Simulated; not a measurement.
**GaCO (doublet): B2PLYP, PBE-QIDH, RPA-PBE over vertical spin and charge gaps and displaced geometries, cc-pVDZ**

How well do these functionals follow the top wave-function level for GaCO (doublet) over vertical spin and charge gaps and displaced geometries?

Computed with an electronic-structure code, Gaussian basis. Level: cc-pVDZ, all electrons in the functionals, frozen cores in the correlation of double hybrids and RPA.

The runs, in order: B2PLYP, PBE-QIDH, RPA-PBE, at charge 0, doublet; charge 0, quartet; charge 1, singlet; charge 1, triplet; displaced geometry v1; displaced geometry v2 (not every functional at every point).

25 further runs of the same task are left out: 4 for a known fault of the program, 8 that didn't finish, 13 set aside as unsound or not needed. Runs told in other sessions of the task aren't counted.

## 1. The system

The geometry is a PBE0/def2-TZVP stationary point (not a proven minimum). No spin-orbit coupling is included. The filled d shell of Ga may be among the frozen orbitals whatever the setting's name suggests.

3 atoms, charge 0, spin multiplicity 2.

Atoms are counted from 1 here; the program's logs count them from 0.

Bond lengths: Ga1–C2 2.188 Å, C2–O3 1.145 Å. Angles: Ga1–C2–O3 180.0°.

No dispersion term is added.

The geometry shown and the zero of energy belong to the point charge 0, doublet. The yardstick, UCCSDT(Q), and other wave-function levels (R restricted, U unrestricted, valence and pair active spaces) come from earlier runs.

## 2. B2PLYP, charge 0, doublet

Input file in.yaml:

```yaml
crystal:
  periodic: [false, false, false]
  atoms:
    - {symbol: Ga, position_ang: [0.000000, 0.000000, 1.840547]}
    - {symbol: C, position_ang: [0.000000, 0.000000, -0.347787]}
    - {symbol: O, position_ang: [0.000000, 0.000000, -1.492760]}
basis:
  gaussian: {orbitals: cc-pVDZ}
magnetization: {spin_polarized: true, initial_magnetization: 1}
hamiltonian: {xc: {name: B2PLYP}}
correlation: {electrons: outside_noble_gas}
```

Run with:

```bash
dft run in.yaml --threads 1 --pin off --events-out ev --progress --plain --max-ram 2393MiB
```

Standard output:

```text
Functional definition: B2PLYP
  name "B2PLYP"
  cite "Grimme, J. Chem. Phys. 124, 034108 (2006) doi:10.1063/1.2148954"
  cite "Becke, Phys. Rev. A 38, 3098 (1988) doi:10.1103/PhysRevA.38.3098"
  cite "Lee, Yang & Parr, Phys. Rev. B 37, 785 (1988) doi:10.1103/PhysRevB.37.785"
  parameter a = 0.53
  parameter c = 0.27
  exchange = (1 - a)*b88_x + a*exact_x
  correlation = (1 - c)*lyp_c + c*(mp2_os + mp2_ss)
586 factors; integrals over basis functions are off by at most 1.4e-3 eV
mean field evaluation 1: about -55440.4340 eV, gradient 2.1e1 eV
mean field evaluation 2: about -55440.6309 eV, gradient 2.1e1 eV
mean field evaluation 4: about -55442.7760 eV, gradient 3.7e0 eV
mean field evaluation 8: about -55442.8722 eV, gradient 2.1e-1 eV
mean field evaluation 16: about -55442.8739 eV, gradient 9.2e-4 eV
mean field -55442.87386208 eV, -2037.4880339016 hartree, gradient 1.1e-6 eV, S^2 0.754544; 0 other end points of the search recorded, 0 dependent functions left out
16 core orbitals not correlated, not the lowest: weight in the atoms' cores, before any rotation towards them, 0.998 or more for the frozen orbitals, at most 0.002 for the correlated occupied ones
reference -55442.87397181 eV, -2037.4880379342 hartree; 7, 6 occupied and 32, 33 virtual orbitals, 586 factors
second order -11.51420382 eV of doubles, -0.00000000 eV of singles
Total energy: -55445.98280684 eV, -2037.6022855144 hartree
```

Wall time 2.8 s (1 thread of Intel Xeon Platinum 8259CL at 2.50GHz, shared host).

From the report: ⟨S²⟩ of the determinant 0.755 (pure doublet: 0.75).

## 3. B2PLYP, charge 0, quartet

Edit in.yaml of step 2 so:

```diff
@@ -8,3 +8,3 @@
   gaussian: {orbitals: cc-pVDZ}
-magnetization: {spin_polarized: true, initial_magnetization: 1}
+magnetization: {spin_polarized: true, initial_magnetization: 3}
 hamiltonian: {xc: {name: B2PLYP}}
```

Launched as before.

Standard output (excerpt; [...] marks lines left out):

```text
Functional definition: B2PLYP
  name "B2PLYP"
  cite "Grimme, J. Chem. Phys. 124, 034108 (2006) doi:10.1063/1.2148954"
  cite "Becke, Phys. Rev. A 38, 3098 (1988) doi:10.1103/PhysRevA.38.3098"
  cite "Lee, Yang & Parr, Phys. Rev. B 37, 785 (1988) doi:10.1103/PhysRevB.37.785"
[...]
586 factors; integrals over basis functions are off by at most 1.4e-3 eV
[...]
mean field -55440.15391973 eV, -2037.3880778640 hartree, gradient 6.0e-6 eV, S^2 3.752578; 2 other end points of the search recorded, 0 dependent functions left out
16 core orbitals not correlated, not the lowest: weight in the atoms' cores, before any rotation towards them, 0.997 or more for the frozen orbitals, at most 0.002 for the correlated occupied ones
reference -55440.15402871 eV, -2037.3880818690 hartree; 8, 5 occupied and 31, 34 virtual orbitals, 586 factors
second order -11.24157510 eV of doubles, -0.00000000 eV of singles
Total energy: -55443.18925399 eV, -2037.4996243406 hartree
```

Run time: 6 s. Hardware: 1 thread of Intel Xeon Platinum 8259CL at 2.50GHz, shared host.

From the report: ⟨S²⟩ of the determinant 3.753 (pure quartet: 3.75).

From charge 0, doublet: +269.5 kJ/mol.

## 4. B2PLYP, charge 1, singlet

Edit in.yaml of step 3 so:

```diff
@@ -8,3 +8,3 @@
   gaussian: {orbitals: cc-pVDZ}
-magnetization: {spin_polarized: true, initial_magnetization: 3}
+total_charge: 1
 hamiltonian: {xc: {name: B2PLYP}}
```

The command is unchanged.

Standard output (excerpt; [...] marks lines left out):

```text
Functional definition: B2PLYP
  name "B2PLYP"
  cite "Grimme, J. Chem. Phys. 124, 034108 (2006) doi:10.1063/1.2148954"
  cite "Becke, Phys. Rev. A 38, 3098 (1988) doi:10.1103/PhysRevA.38.3098"
  cite "Lee, Yang & Parr, Phys. Rev. B 37, 785 (1988) doi:10.1103/PhysRevB.37.785"
[...]
586 factors; integrals over basis functions are off by at most 1.4e-3 eV
[...]
mean field -55436.64844479 eV, -2037.2592540361 hartree, gradient 5.5e-6 eV, S^2 0.000000; 0 other end points of the search recorded, 0 dependent functions left out
16 core orbitals not correlated, not the lowest: weight in the atoms' cores, before any rotation towards them, 0.996 or more for the frozen orbitals, at most 0.002 for the correlated occupied ones
reference -55436.64855622 eV, -2037.2592581312 hartree; 6, 6 occupied and 33, 33 virtual orbitals, 586 factors
second order -11.51921424 eV of doubles, -0.00000000 eV of singles
Total energy: -55439.75874407 eV, -2037.3735554263 hartree
```

It took 1.8 s on 1 thread of Intel Xeon Platinum 8259CL at 2.50GHz, shared host.

From charge 0, doublet: +600.5 kJ/mol.

## 5. B2PLYP, charge 1, triplet

Edit in.yaml of step 4 so:

```diff
@@ -9,2 +9,3 @@
 total_charge: 1
+magnetization: {spin_polarized: true, initial_magnetization: 2}
 hamiltonian: {xc: {name: B2PLYP}}
```

Launched as before.

Standard output (excerpt; [...] marks lines left out):

```text
Functional definition: B2PLYP
  name "B2PLYP"
  cite "Grimme, J. Chem. Phys. 124, 034108 (2006) doi:10.1063/1.2148954"
  cite "Becke, Phys. Rev. A 38, 3098 (1988) doi:10.1103/PhysRevA.38.3098"
  cite "Lee, Yang & Parr, Phys. Rev. B 37, 785 (1988) doi:10.1103/PhysRevB.37.785"
[...]
586 factors; integrals over basis functions are off by at most 1.4e-3 eV
[...]
mean field -55433.30247015 eV, -2037.1362917360 hartree, gradient 2.6e-6 eV, S^2 2.002832; 0 other end points of the search recorded, 0 dependent functions left out
16 core orbitals not correlated, not the lowest: weight in the atoms' cores, before any rotation towards them, 0.998 or more for the frozen orbitals, at most 0.001 for the correlated occupied ones
reference -55433.30258620 eV, -2037.1362960009 hartree; 7, 5 occupied and 32, 34 virtual orbitals, 586 factors
second order -11.06207967 eV of doubles, -0.00000000 eV of singles
Total energy: -55436.28934772 eV, -2037.2460574620 hartree
```

It took 3.4 s on 1 thread of Intel Xeon Platinum 8259CL at 2.50GHz, shared host.

From the report: ⟨S²⟩ of the determinant 2.003 (pure triplet: 2.00).

From charge 0, doublet: +935.3 kJ/mol.

## 6. B2PLYP, displaced geometry v1

Input file in.yaml:

```yaml
crystal:
  periodic: [false, false, false]
  atoms:
    - {symbol: Ga, position_ang: [-0.015433, -0.009008, 1.862187]}
    - {symbol: C, position_ang: [-0.016266, -0.025151, -0.337300]}
    - {symbol: O, position_ang: [0.031698, 0.034159, -1.524887]}
basis:
  gaussian: {orbitals: cc-pVDZ}
magnetization: {spin_polarized: true, initial_magnetization: 1}
hamiltonian: {xc: {name: B2PLYP}}
correlation: {electrons: outside_noble_gas}
```

The command is unchanged.

Standard output (excerpt; [...] marks lines left out):

```text
Functional definition: B2PLYP
  name "B2PLYP"
  cite "Grimme, J. Chem. Phys. 124, 034108 (2006) doi:10.1063/1.2148954"
  cite "Becke, Phys. Rev. A 38, 3098 (1988) doi:10.1103/PhysRevA.38.3098"
  cite "Lee, Yang & Parr, Phys. Rev. B 37, 785 (1988) doi:10.1103/PhysRevB.37.785"
[...]
586 factors; integrals over basis functions are off by at most 1.2e-3 eV
[...]
mean field -55442.74683200 eV, -2037.4833656325 hartree, gradient 8.0e-12 eV, S^2 0.754669; 4 other end points of the search recorded, 0 dependent functions left out
16 core orbitals not correlated, not the lowest: weight in the atoms' cores, before any rotation towards them, 0.998 or more for the frozen orbitals, at most 0.002 for the correlated occupied ones
reference -55442.74694151 eV, -2037.4833696570 hartree; 7, 6 occupied and 32, 33 virtual orbitals, 586 factors
second order -11.85913540 eV of doubles, -0.00000000 eV of singles
Total energy: -55445.94890807 eV, -2037.6010397576 hartree
```

It took 44 s on 1 thread of Intel Xeon Platinum 8259CL at 2.50GHz, shared host.

From the report: ⟨S²⟩ of the determinant 0.755 (pure doublet: 0.75).

From charge 0, doublet: +3.3 kJ/mol.

## 7. B2PLYP, displaced geometry v2

Input file in.yaml:

```yaml
crystal:
  periodic: [false, false, false]
  atoms:
    - {symbol: Ga, position_ang: [0.084376, 0.005225, 1.835545]}
    - {symbol: C, position_ang: [-0.080498, 0.013599, -0.341196]}
    - {symbol: O, position_ang: [-0.003878, -0.018825, -1.494349]}
basis:
  gaussian: {orbitals: cc-pVDZ}
magnetization: {spin_polarized: true, initial_magnetization: 1}
hamiltonian: {xc: {name: B2PLYP}}
correlation: {electrons: outside_noble_gas}
```

Launched as before.

Standard output (excerpt; [...] marks lines left out):

```text
Functional definition: B2PLYP
  name "B2PLYP"
  cite "Grimme, J. Chem. Phys. 124, 034108 (2006) doi:10.1063/1.2148954"
  cite "Becke, Phys. Rev. A 38, 3098 (1988) doi:10.1103/PhysRevA.38.3098"
  cite "Lee, Yang & Parr, Phys. Rev. B 37, 785 (1988) doi:10.1103/PhysRevB.37.785"
[...]
586 factors; integrals over basis functions are off by at most 1.3e-3 eV
[...]
mean field -55442.85382458 eV, -2037.4872975374 hartree, gradient 1.9e-10 eV, S^2 0.754536; 2 other end points of the search recorded, 0 dependent functions left out
16 core orbitals not correlated, not the lowest: weight in the atoms' cores, before any rotation towards them, 0.998 or more for the frozen orbitals, at most 0.002 for the correlated occupied ones
reference -55442.85393477 eV, -2037.4873015868 hartree; 7, 6 occupied and 32, 33 virtual orbitals, 586 factors
second order -11.60605336 eV of doubles, -0.00000000 eV of singles
Total energy: -55445.98756918 eV, -2037.6024605271 hartree
```

Wall time 13 s (1 thread of Intel Xeon Platinum 8259CL at 2.50GHz, shared host).

From the report: ⟨S²⟩ of the determinant 0.755 (pure doublet: 0.75).

From charge 0, doublet: -0.5 kJ/mol.

## 8. PBE-QIDH, charge 0, doublet

Input file in.yaml:

```yaml
crystal:
  periodic: [false, false, false]
  atoms:
    - {symbol: Ga, position_ang: [0.000000, 0.000000, 1.840547]}
    - {symbol: C, position_ang: [0.000000, 0.000000, -0.347787]}
    - {symbol: O, position_ang: [0.000000, 0.000000, -1.492760]}
basis:
  gaussian: {orbitals: cc-pVDZ}
magnetization: {spin_polarized: true, initial_magnetization: 1}
hamiltonian: {xc: {name: PBE-QIDH}}
correlation: {electrons: outside_noble_gas}
```

Same command.

Standard output (excerpt; [...] marks lines left out):

```text
Functional definition: PBE-QIDH
  name "PBE-QIDH"
  cite "Brémond, Sancho-García, Pérez-Jiménez & Adamo, J. Chem. Phys. 141, 031101 (2014) doi:10.1063/1.4890314"
  cite "Perdew, Burke & Ernzerhof, Phys. Rev. Lett. 77, 3865 (1996) doi:10.1103/PhysRevLett.77.3865"
[...]
586 factors; integrals over basis functions are off by at most 1.4e-3 eV
[...]
mean field -55433.82101582 eV, -2037.1553479379 hartree, gradient 6.0e-6 eV, S^2 0.757433; 2 other end points of the search recorded, 0 dependent functions left out
16 core orbitals not correlated, not the lowest: weight in the atoms' cores, before any rotation towards them, 0.998 or more for the frozen orbitals, at most 0.002 for the correlated occupied ones
reference -55433.82102448 eV, -2037.1553482563 hartree; 7, 6 occupied and 32, 33 virtual orbitals, 586 factors
second order -10.52110016 eV of doubles, -0.00000000 eV of singles
Total energy: -55437.32805787 eV, -2037.2842293561 hartree
```

Wall time 3.7 s (1 thread of Intel Xeon Platinum 8259CL at 2.50GHz, shared host).

From the report: ⟨S²⟩ of the determinant 0.757 (pure doublet: 0.75).

(Continued in part 2 of 2.)
